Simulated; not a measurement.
# SnPt3: stress in a strained cell

Aim: deform SnPt3 (equal xx and yy strain of +1 %) and compute stress, forces and field gradients with LAPW, PAW and all-electron datasets made for the crystal.

Program: an electronic-structure code. Level of theory: DFT LDA, scalar-relativistic. These are calculated values, not measurements.

### 1 The starting structure

Symmetry: Pm-3m, No. 221, cubic system. The conventional cell has a = 4.000 Å, b = 4.000 Å, c = 4.000 Å, α = 90.00°, β = 90.00°, γ = 90.00°. Sn (site symmetry m-3m) is surrounded by 12 Pt at 2.83 Å. Around Pt (site symmetry 4/mmm) lie 4 Sn at 2.83 Å and 8 Pt at 2.83 Å.

Structure file:

```
CELL_PARAMETERS angstrom
4.00000 0.00000 0.00000
0.00000 4.00000 0.00000
0.00000 0.00000 4.00000
ATOMIC_POSITIONS crystal
Sn 0.00000 0.00000 0.00000
Pt 0.00000 0.50000 0.50000
Pt 0.50000 0.00000 0.50000
Pt 0.50000 0.50000 0.00000
```

Atoms are numbered in the order of the input: Sn1, Pt2, Pt3, Pt4.

### 2 The deformed structure

Space group Pm-3m before, P4/mmm after.

### 3 LAPW, all electrons

File input.yaml:

```yaml
crystal:
  lattice:
    - [4.04, 0.0, 0.0]
    - [0.0, 4.04, 0.0]
    - [0.0, 0.0, 4.0]
  atoms:
    - { symbol: Sn, position: [0.0, 0.0, 0.0] }
    - { symbol: Pt, position: [0.0, 0.5, 0.5] }
    - { symbol: Pt, position: [0.5, 0.0, 0.5] }
    - { symbol: Pt, position: [0.5, 0.5, 0.0] }
kpoints:
  mp_grid: { grid: [8, 8, 8] }
  band_path:
    path:
      - [0.0, 0.0, 0.0]
      - [0.0, 0.5, 0.0]
      - [0.5, 0.5, 0.0]
      - [0.0, 0.0, 0.0]
      - [0.0, 0.0, 0.5]
      - [0.0, 0.5, 0.5]
      - [0.5, 0.5, 0.5]
      - [0.0, 0.0, 0.5]
      - [0.0, 0.5, 0.0]
    npoints: 5
scf:
  occupations: { method: fermi_dirac, width: 0.05 }
hamiltonian:
  xc: lda
  pseudopotentials: { kind: all_electron, lapw: { basis_error: 0.0005 } }
output:
  forces: true
  stress: true
  eigenvalues: true
```

Run with:

```sh
$ dft run input.yaml --threads 1 --pin off --max-ram 4096MiB --backend cpu --events-out ev --progress --plain --runs-dir out
```

The program printed:

```text
LAPW: plane waves up to 8.479 Å⁻¹, error target 5.0e-4 eV per atom; small_component_spin mean_spin; Sn in spheres of 1.421 Å, 22 of its electrons in bands, Dirac shells []; Pt in spheres of 1.421 Å, 42 of its electrons in bands, Dirac shells []
Engine: dft
Pseudopotentials: kind: all_electron
Pseudopotential: Sn, LAPW, valence charge 22, Koelling and Harmon's equation, gaussian nucleus
Pseudopotential: Pt, LAPW, valence charge 42, Koelling and Harmon's equation, gaussian nucleus
Functional definition: SPW92
  exchange = slater_x
  correlation = pw_c
Crystal: 4 atoms, lattice volume = 65.286 Å³
Basis set: ecut = 273.92955834186665 eV, 691 PW (Γ), exchange–correlation at level 2
Bands: 89, of which v1, the nominal top of the filled ones, is band 74 counted from 1 (73 counted from 0)
Symmetry: 16 space group operations
Space group: P4/mmm (ITA 123), of the structure as read, at distance tolerance 4.0e-5 Å
k-points: 75 of 512
Non-local potential: Sn, projectors of the file, none
Non-local potential: Pt, projectors of the file, none
Initial density: superposition of atomic densities (chi_scale 0.1, normalization cell, long waves kept (reshape's long-wave potential 0.00 eV rms))
Initial wavefunctions: plane waves of lowest kinetic energy (no species holds an atomic orbital)
Functional: x = slater, c = lda
iter 1 solved again at ethr=1.22e-4 eV; its pass at ethr=1.00e-1 eV (dr2=1.81e-1 eV) is discarded
SCF iter   1: F=—  HF=-1669985.857877 eV  |F-HF|=—  |Δ(HF+E_count)|=         —  Δρ=2.33e-2  dr2=1.82e-1  ethr=1.22e-4  ⟨swp⟩=2.9  Hψ=42392  notcnv=0
preconditioner: auto → Kerker (q_TF=auto, 3.127 Å⁻¹)  [metal: Δε(μ)=0.014 eV  Ē_g=16.791 eV  σ=0.050 eV  W_gap=0.07  n_scr=30 (ndim 8)  ℏωp=30.5 eV  f_vac=0.001  D(μ)=1.54/eV (n_scr^D=6)]
SCF iter   2: F=—  HF=-1669985.075325 eV  |F-HF|=—  |Δ(HF+E_count)|=   7.83e-1  Δρ=1.30e-2  dr2=2.69e-1  ethr=1.22e-4  ⟨swp⟩=2.8  Hψ=20768  notcnv=0
SCF iter   3: F=—  HF=-1669984.903072 eV  |F-HF|=—  |Δ(HF+E_count)|=   1.72e-1  Δρ=8.72e-3  dr2=8.42e-2  ethr=1.22e-4  ⟨swp⟩=2.0  Hψ=20116  notcnv=0
SCF iter   4: F=—  HF=-1669984.876395 eV  |F-HF|=—  |Δ(HF+E_count)|=         —  Δρ=4.73e-3  dr2=3.58e-2  ethr=5.69e-5  ⟨swp⟩=2.0  Hψ=18497  notcnv=0
the basis was enlarged: its passes take 1.3 MiB over the memory plan, 1 of 1 planned eigensolver slots
SCF iter   5: F=—  HF=-1669984.869684 eV  |F-HF|=—  |Δ(HF+E_count)|=   6.71e-3  Δρ=2.59e-3  dr2=1.11e-2  ethr=2.42e-5  ⟨swp⟩=2.0  Hψ=19547  notcnv=0
SCF iter   6: F=—  HF=-1669984.870472 eV  |F-HF|=—  |Δ(HF+E_count)|=   7.88e-4  Δρ=2.24e-3  dr2=7.73e-3  ethr=7.50e-6  ⟨swp⟩=2.0  Hψ=19483  notcnv=0
iter 7 solved again at ethr=1.11e-7 eV; its pass at ethr=5.22e-6 eV (dr2=1.65e-4 eV) is discarded
SCF iter   7: F=—  HF=-1669984.866717 eV  |F-HF|=—  |Δ(HF+E_count)|=   3.75e-3  Δρ=5.47e-4  dr2=1.65e-4  ethr=1.11e-7  ⟨swp⟩=2.0  Hψ=32109  notcnv=0
SCF iter   8: F=—  HF=-1669984.866715 eV  |F-HF|=—  |Δ(HF+E_count)|=   2.81e-6  Δρ=3.39e-4  dr2=6.77e-5  ethr=1.11e-7  ⟨swp⟩=2.0  Hψ=19526  notcnv=0
SCF iter   9: F=—  HF=-1669984.866713 eV  |F-HF|=—  |Δ(HF+E_count)|=   1.06e-6  Δρ=9.01e-5  dr2=8.01e-6  ethr=4.57e-8  ⟨swp⟩=2.0  Hψ=19528  notcnv=0
SCF iter  10: F=—  HF=-1669984.866712 eV  |F-HF|=—  |Δ(HF+E_count)|=   1.96e-6  Δρ=3.67e-5  dr2=9.53e-7  ethr=5.41e-9  ⟨swp⟩=2.0  Hψ=19526  notcnv=0
SCF iter  11: F=—  HF=-1669984.866711 eV  |F-HF|=—  |Δ(HF+E_count)|=   2.13e-7  Δρ=1.56e-5  dr2=1.54e-7  ethr=6.44e-10  ⟨swp⟩=2.0  Hψ=19526  notcnv=0
SCF iter  12: F=-1669984.866711 eV  HF=-1669984.866711 eV  |F-HF|=1.93e-8  |Δ(HF+E_count)|=   9.31e-9  Δρ=3.27e-6  dr2=7.70e-9  ethr=1.04e-10  ⟨swp⟩=2.0  Hψ=19526  notcnv=0
SCF 1 converged in 12 iterations: F = -1669984.866711 eV  dr2 = 7.70e-9
NSCF: frozen V_eff on 41 k-points
SCF converged after 12 iterations
Free energy (F): -1669984.866711 eV
Harris-Foulkes:  -1669984.866711 eV  (|F-HF|=1.93e-8)
Internal energy: -1669984.856425 eV  (E = F + TS)
E sigma→0 (E₀):  -1669984.861568 eV
Entropy (-TS):   -0.010286 eV (-2.572 meV/atom)
Fermi energy:    25.838255 eV
--- Per-component energies (eV) ---
  E_band       = -10736.346964
  E_kinetic    = 1881824.808016
  E_xc         = -32595.980951
  E_electrostatic = -3519213.683491  (all electrons and nuclei)
  E_smearing   = -0.010286  (= −TS)
  E_closure    = 0.000000  (closes the sum)
  E_atoms      = -1669956.252100  (free atoms, spherical and without spin; not in F)
  Σ components = -1669984.866711   (vs F -1669984.866711, Δ=0.00e0)
  Basis errors (estimates in eV, not in F): energy 1.1e-4 per atom: plane waves 8.5e-5 (4.3e-5 summed), levels above the bands 2.4e-139, relativity 5.1e-9, radial functions 2.1e-5, core shells 4.7e-8; eigenvalues (radial functions only) 1.4e-6; not estimated: angular momenta, meshes, grids; target (lapw.basis_error) 5.0e-4; muffin-tin radii Sn 1.421 Å, Pt 1.421 Å
--- Forces (eV/Å), atoms counted from 1 ---
  atom   1  Sn    -0.00000000    -0.00000000     0.00000000
  atom   2  Pt     0.00000000     0.00000000     0.00000000
  atom   3  Pt    -0.00000000    -0.00000000     0.00000000
  atom   4  Pt     0.00000000     0.00000000     0.00000000
  max |Σ_I F_I| component: 1.63e-30 eV/Å
--- Stress (GPa, compression-positive) ---
       -8.172717       0.000000       0.000000
        0.000000      -8.172717       0.000000
        0.000000       0.000000      -7.136874
  P = ⅓ Tr σ = -7.8274 GPa (-78.274 kbar)
--- Band table (eV; the first three rows and the last of 75) ---
  k-point 0: bands = ["-277.0073", "-277.0073", "-277.0047", "-277.0047", "-276.9958", "-276.9958", "-276.9939", "-276.9939", "-276.9872", "-276.9867", "-276.9770", "-276.9770", "-276.9447", "-276.9447", "-276.9247", "-103.5493", "-72.6542", "-72.6360", "-72.6197", "-59.4759", "-59.4759", "-59.4756", "-41.2247", "-41.2238", "-41.2221", "-41.2221", "-41.2192", "-41.2189", "-41.2189", "-41.2188", "-41.2055", "-41.2054", "-41.1995", "-41.1995", "-41.1870", "-41.1866", "-41.1855", "-41.1855", "-41.1672", "-41.1672", "-41.1671", "-41.1671", "-41.1473", "-26.9115", "-26.9115", "-26.9101", "-26.7916", "-26.7824", "-26.7824", "-26.6619", "-26.6619", "-26.6512", "4.0129", "4.0135", "4.0258", "4.0258", "4.0292", "13.9641", "18.8408", "20.2252", "20.2536", "20.3139", "20.3139", "20.3159", "23.2680", "23.2680", "23.3229", "24.5705", "24.5705", "24.5893", "24.6811", "24.7203", "25.4512", "25.9105", "25.9923", "25.9923", "28.5035", "31.8195", "32.0183", "33.4573", "33.4573", "33.5507", "35.6650", "35.6650", "35.7939", "39.3255", "41.6809", "41.8922", "42.8601"]
  k-point 1: bands = ["-277.0073", "-277.0073", "-277.0047", "-277.0047", "-276.9958", "-276.9958", "-276.9939", "-276.9939", "-276.9872", "-276.9867", "-276.9770", "-276.9770", "-276.9447", "-276.9447", "-276.9247", "-103.5493", "-72.6537", "-72.6360", "-72.6203", "-59.4759", "-59.4759", "-59.4756", "-41.2247", "-41.2238", "-41.2221", "-41.2221", "-41.2192", "-41.2189", "-41.2189", "-41.2188", "-41.2055", "-41.2054", "-41.1995", "-41.1995", "-41.1870", "-41.1866", "-41.1855", "-41.1855", "-41.1672", "-41.1672", "-41.1671", "-41.1671", "-41.1473", "-26.9065", "-26.9065", "-26.9020", "-26.7920", "-26.7829", "-26.7829", "-26.6665", "-26.6665", "-26.6603", "4.0158", "4.0192", "4.0278", "4.0278", "4.0296", "14.1394", "18.9518", "20.1123", "20.3592", "20.3624", "20.3624", "20.3778", "22.9004", "22.9004", "23.2411", "23.8926", "24.5824", "24.6496", "24.6496", "24.6655", "25.2889", "25.9110", "26.2900", "26.2900", "28.8382", "31.7762", "31.8203", "33.5859", "33.5859", "34.3943", "35.1468", "35.6240", "35.6240", "39.4809", "41.6753", "42.8268", "42.8268"]
  k-point 2: bands = ["-277.0073", "-277.0073", "-277.0047", "-277.0047", "-276.9958", "-276.9958", "-276.9939", "-276.9939", "-276.9872", "-276.9867", "-276.9770", "-276.9770", "-276.9447", "-276.9447", "-276.9247", "-103.5493", "-72.6524", "-72.6360", "-72.6216", "-59.4759", "-59.4759", "-59.4757", "-41.2247", "-41.2238", "-41.2221", "-41.2221", "-41.2192", "-41.2189", "-41.2189", "-41.2188", "-41.2055", "-41.2054", "-41.1995", "-41.1995", "-41.1870", "-41.1866", "-41.1855", "-41.1855", "-41.1672", "-41.1672", "-41.1671", "-41.1671", "-41.1473", "-26.8933", "-26.8933", "-26.8793", "-26.7929", "-26.7848", "-26.7848", "-26.6855", "-26.6782", "-26.6782", "4.0213", "4.0305", "4.0328", "4.0328", "4.0345", "14.6499", "19.0615", "19.7505", "20.4734", "20.4737", "20.4737", "20.8122", "22.4319", "22.4319", "22.9564", "23.0356", "24.2390", "24.2633", "24.2633", "24.4975", "24.8846", "25.9123", "27.3334", "27.3334", "28.3955", "31.6659", "32.8083", "33.2244", "33.2244", "34.0851", "35.8400", "36.2069", "36.2069", "39.8654", "41.2457", "42.3249", "42.3249"]
  k-point 74: bands = ["-277.0073", "-277.0073", "-277.0047", "-277.0047", "-276.9958", "-276.9958", "-276.9939", "-276.9939", "-276.9872", "-276.9867", "-276.9770", "-276.9770", "-276.9447", "-276.9447", "-276.9247", "-103.5493", "-72.6432", "-72.6432", "-72.6236", "-59.4760", "-59.4760", "-59.4757", "-41.2243", "-41.2243", "-41.2229", "-41.2213", "-41.2192", "-41.2190", "-41.2190", "-41.2187", "-41.2054", "-41.2054", "-41.1995", "-41.1995", "-41.1869", "-41.1869", "-41.1864", "-41.1845", "-41.1676", "-41.1671", "-41.1671", "-41.1668", "-41.1473", "-26.9545", "-26.9115", "-26.9065", "-26.9065", "-26.7120", "-26.6951", "-26.6951", "-26.6601", "-26.6391", "4.0099", "4.0099", "4.0140", "4.0690", "4.0723", "16.3124", "19.5910", "19.5910", "19.5962", "21.9201", "21.9873", "21.9873", "22.3924", "22.4373", "22.4373", "23.2861", "23.2861", "23.3068", "23.7732", "23.8476", "25.1436", "25.5142", "25.5142", "25.5571", "26.6065", "29.3241", "29.3241", "29.4029", "38.1208", "38.1208", "38.3457", "39.1835", "39.8739", "39.9479", "39.9479", "42.3786", "42.5317"]
```

Run time: 3.4 min. Hardware: 1 thread of Arm Neoverse V2, shared host; peak memory 1.2 GiB.

In short: pressure -7.83 GPa; no gap.

### 4 PAW on the default files

File input.yaml:

```yaml
crystal:
  lattice:
    - [4.04, 0.0, 0.0]
    - [0.0, 4.04, 0.0]
    - [0.0, 0.0, 4.0]
  atoms:
    - { symbol: Sn, position: [0.0, 0.0, 0.0] }
    - { symbol: Pt, position: [0.0, 0.5, 0.5] }
    - { symbol: Pt, position: [0.5, 0.0, 0.5] }
    - { symbol: Pt, position: [0.5, 0.5, 0.0] }
kpoints:
  mp_grid: { grid: [8, 8, 8] }
scf:
  occupations: { method: fermi_dirac, width: 0.05 }
hamiltonian:
  xc: lda
  pseudopotentials: { kind: paw }
output:
  forces: true
  stress: true
  eigenvalues: true
  efg: { contact_densities: true }
```

Run with:

```sh
$ dft run input.yaml --threads 1 --pin off --max-ram 4096MiB --backend cpu --events-out ev --progress --plain --runs-dir out
```

The program printed:

```text
Sn, Pt: output.efg is read without spin–orbit coupling, which moves field gradients at and beside such atoms by some per cent and up to a factor of two; PAW files take it under magnetization.noncollinear and magnetization.spin_orbit
[... 1 set-up line as earlier in the session ...]
Pseudopotentials: kind: paw
Pseudopotential: Sn, paw, valence charge 14, recommended cutoff 420 eV (normal)
Pseudopotential: Pt, paw, valence charge 18, recommended cutoff 420 eV (normal)
[... 3 set-up lines as earlier in the session ...]
Crystal: 4 atoms, lattice volume = 65.286 Å³
Basis set: ecut = 420 eV, 1301 PW (Γ)
Bands: 41, of which v1, the nominal top of the filled ones, is band 34 counted from 1 (33 counted from 0)
[... 2 set-up lines as earlier in the session ...]
k-points: 75 of 512
Non-local potential: Sn, projectors of the file, l = 0: 2, l = 1: 2, l = 2: 2, l = 3: 2
Non-local potential: Pt, projectors of the file, l = 0: 3, l = 1: 2, l = 2: 2, l = 3: 1
PAW form: soft (Blöchl's): semilocal exchange-correlation on the pseudo side does not see the compensation charge
PAW frozen core: Sn, regenerated for the run's functional, and the local potential with it (the file was generated under x = pbe(κ = 0.804, μ = 0.2195149727645171), c = pbe(β = 0.06672455060314922))
PAW frozen core: Pt, regenerated for the run's functional, and the local potential with it (the file was generated under x = pbe(κ = 0.804, μ = 0.2195149727645171), c = pbe(β = 0.06672455060314922))
PAW one-centre angular grid: Sn, 590 points (default); XC on 64 Gauss nodes
PAW one-centre angular grid: Pt, 590 points (default); XC on 64 Gauss nodes
Initial density: superposition of atomic densities (neutral atoms: chi_scale 0, normalization atom), corrected by the library's trained network
Initial wavefunctions: pseudopotential atomic-orbital guess
[... 1 set-up line as earlier in the session ...]
SCF iter   1: F=—  HF=-42616.000494 eV  |F-HF|=—  |Δ(HF+E_count)|=         —  Δρ=6.65e-3  dr2=9.78e-3  ethr=1.77e-3  ⟨swp⟩=6.2  Hψ=11742  notcnv=0  defer=2
preconditioner: auto → Kerker (q_TF=auto, 2.747 Å⁻¹)  [metal: Δε(μ)=0.054 eV  Ē_g=12.619 eV  σ=0.050 eV  W_gap=0.25  n_scr=26 (ndim 8)  ℏωp=30.5 eV  f_vac=0.000  D(μ)=1.20/eV (n_scr^D=6)]
SCF iter   2: F=—  HF=-42615.997799 eV  |F-HF|=—  |Δ(HF+E_count)|=   2.69e-3  Δρ=3.38e-3  dr2=2.32e-3  ethr=1.44e-5  ⟨swp⟩=2.0  Hψ=5529  notcnv=0  defer=65
SCF iter   3: F=—  HF=-42615.997172 eV  |F-HF|=—  |Δ(HF+E_count)|=   6.27e-4  Δρ=5.92e-4  dr2=1.07e-4  ethr=3.41e-6  ⟨swp⟩=2.4  Hψ=4117  notcnv=0  defer=65
SCF iter   4: F=—  HF=-42615.997148 eV  |F-HF|=—  |Δ(HF+E_count)|=   2.42e-5  Δρ=9.68e-5  dr2=1.05e-5  ethr=1.58e-7  ⟨swp⟩=2.7  Hψ=5142  notcnv=0  defer=65
SCF iter   5: F=—  HF=-42615.997145 eV  |F-HF|=—  |Δ(HF+E_count)|=   2.36e-6  Δρ=2.37e-5  dr2=8.54e-7  ethr=1.54e-8  ⟨swp⟩=2.0  Hψ=3976  notcnv=0  defer=65
SCF iter   6: F=-42615.997145 eV  HF=-42615.997145 eV  |F-HF|=1.89e-8  |Δ(HF+E_count)|=   2.67e-7  Δρ=5.78e-6  dr2=2.98e-8  ethr=1.47e-10  ⟨swp⟩=8.4  Hψ=12531  notcnv=0
SCF 1 converged in 6 iterations: F = -42615.997145 eV  dr2 = 2.98e-8
SCF converged after 6 iterations
Free energy (F): -42615.997145 eV
Harris-Foulkes:  -42615.997145 eV  (|F-HF|=1.89e-8)
Internal energy: -42615.986855 eV  (E = F + TS)
E sigma→0 (E₀):  -42615.992000 eV
Entropy (-TS):   -0.010290 eV (-2.572 meV/atom)
Fermi energy:    20.801719 eV
--- Per-component energies (eV) ---
  E_band       = -475.476794
  E_kinetic    = 2108.554459
  E_local      = -5281.320244  (includes V_loc(G=0)·N_el)
  E_nonlocal   = 595.291865
  E_hartree    = 2178.972263
  E_xc         = -1160.613935
  E_vxc        = -1007.882415  (∫ρ·V_xc dr)
  E_paw        = -31533.452784  (= ΣΔE_a)
  E_vpaw       = -1248.063365  (= ΣTr[D̂ρ^β])
  E_aug_tail   = 0.000548  (compensation charges beyond the density's cutoff)
  E_ewald      = -9525.235534
  E_core_change = 1.816507  (= ΣΔE_core)
  E_smearing   = -0.010290  (= −TS)
  E_closure    = -0.000000  (closes the sum)
  Σ components = -42615.997145   (vs F -42615.997145, Δ=0.00e0)
--- Forces (eV/Å), atoms counted from 1 ---
  atom   1  Sn    -0.00000000     0.00000000     0.00000000
  atom   2  Pt     0.00000000     0.00000000     0.00000000
  atom   3  Pt     0.00000000     0.00000000     0.00000000
  atom   4  Pt     0.00000000    -0.00000000     0.00000000
  max |Σ_I F_I| component: 9.31e-29 eV/Å
--- Stress (GPa, compression-positive) ---
       -8.171342       0.000000       0.000000
        0.000000      -8.171342       0.000000
        0.000000       0.000000      -7.135864
  P = ⅓ Tr σ = -7.8262 GPa (-78.262 kbar)
--- PAW observables at the nuclei: V_zz in 10²¹ V/m², potentials from the cell's mean, atoms counted from 1 ---
  atom   1  Sn V_zz =    -0.411652   η = 0.0000   by run symmetry: allowed
            electrostatic potential = -8186.219603 V   contact ρ = 1231405.469432 e/Å³
  atom   2  Pt V_zz =   -15.017816   η = 0.0625   by run symmetry: allowed
            electrostatic potential = -16126.679712 V   contact ρ = 12038488.289361 e/Å³
  atom   3  Pt V_zz =   -15.017816   η = 0.0625   by run symmetry: allowed
            electrostatic potential = -16126.679712 V   contact ρ = 12038488.289361 e/Å³
  atom   4  Pt V_zz =   -15.511019   η = 0.0000   by run symmetry: allowed
            electrostatic potential = -16126.697654 V   contact ρ = 12038486.546290 e/Å³
--- Band table (eV; the first three rows and the last of 75) ---
  k-point 0: bands = ["-77.7082", "-77.6901", "-77.6737", "-31.9606", "-31.9606", "-31.9594", "-31.8428", "-31.8336", "-31.8336", "-31.7100", "-31.7100", "-31.6989", "-1.0321", "-1.0316", "-1.0189", "-1.0189", "-1.0155", "8.9291", "13.8088", "15.1897", "15.2181", "15.2794", "15.2794", "15.2814", "18.2304", "18.2304", "18.2854", "19.5372", "19.5372", "19.5547", "19.6466", "19.6869", "20.4130", "20.8738", "20.9556", "20.9556", "23.4660", "26.7841", "26.9829", "28.4292", "28.4292"]
  k-point 1: bands = ["-77.7077", "-77.6901", "-77.6742", "-31.9556", "-31.9556", "-31.9514", "-31.8432", "-31.8341", "-31.8341", "-31.7146", "-31.7146", "-31.7080", "-1.0293", "-1.0258", "-1.0168", "-1.0168", "-1.0151", "9.1044", "13.9198", "15.0770", "15.3247", "15.3279", "15.3279", "15.3424", "17.8639", "17.8639", "18.2038", "18.8583", "19.5479", "19.6146", "19.6146", "19.6315", "20.2510", "20.8743", "21.2542", "21.2542", "23.8018", "26.7414", "26.7872", "28.5569", "28.5569"]
  k-point 2: bands = ["-77.7064", "-77.6901", "-77.6755", "-31.9425", "-31.9425", "-31.9289", "-31.8441", "-31.8360", "-31.8360", "-31.7329", "-31.7262", "-31.7262", "-1.0237", "-1.0141", "-1.0119", "-1.0119", "-1.0106", "9.6149", "14.0286", "14.7165", "15.4390", "15.4390", "15.4392", "15.7767", "17.3963", "17.3963", "17.9215", "17.9985", "19.2054", "19.2277", "19.2277", "19.4629", "19.8475", "20.8757", "22.2980", "22.2980", "23.3613", "26.6324", "27.7743", "28.1930", "28.1930"]
  k-point 74: bands = ["-77.6972", "-77.6972", "-77.6775", "-32.0001", "-31.9626", "-31.9575", "-31.9575", "-31.7635", "-31.7464", "-31.7464", "-31.7062", "-31.6852", "-1.0348", "-1.0348", "-1.0307", "-0.9762", "-0.9728", "11.2771", "14.5573", "14.5573", "14.5625", "16.8840", "16.9512", "16.9512", "17.3578", "17.4027", "17.4027", "18.2518", "18.2518", "18.2727", "18.7353", "18.8098", "20.1124", "20.4769", "20.4769", "20.5198", "21.5670", "24.2888", "24.2888", "24.3676", "33.0971"]
```

It took 9.8 s on 1 thread of Arm Neoverse V2, shared host; peak memory 0.48 GiB.

Read from it: pressure -7.83 GPa; no gap; Vzz Sn1 -0.41 (η = 0.00), Pt2 -15.02 (η = 0.06), Pt4 -15.51 (η = 0.00) (10²¹ V/m²).

[end of part 1 of 2]
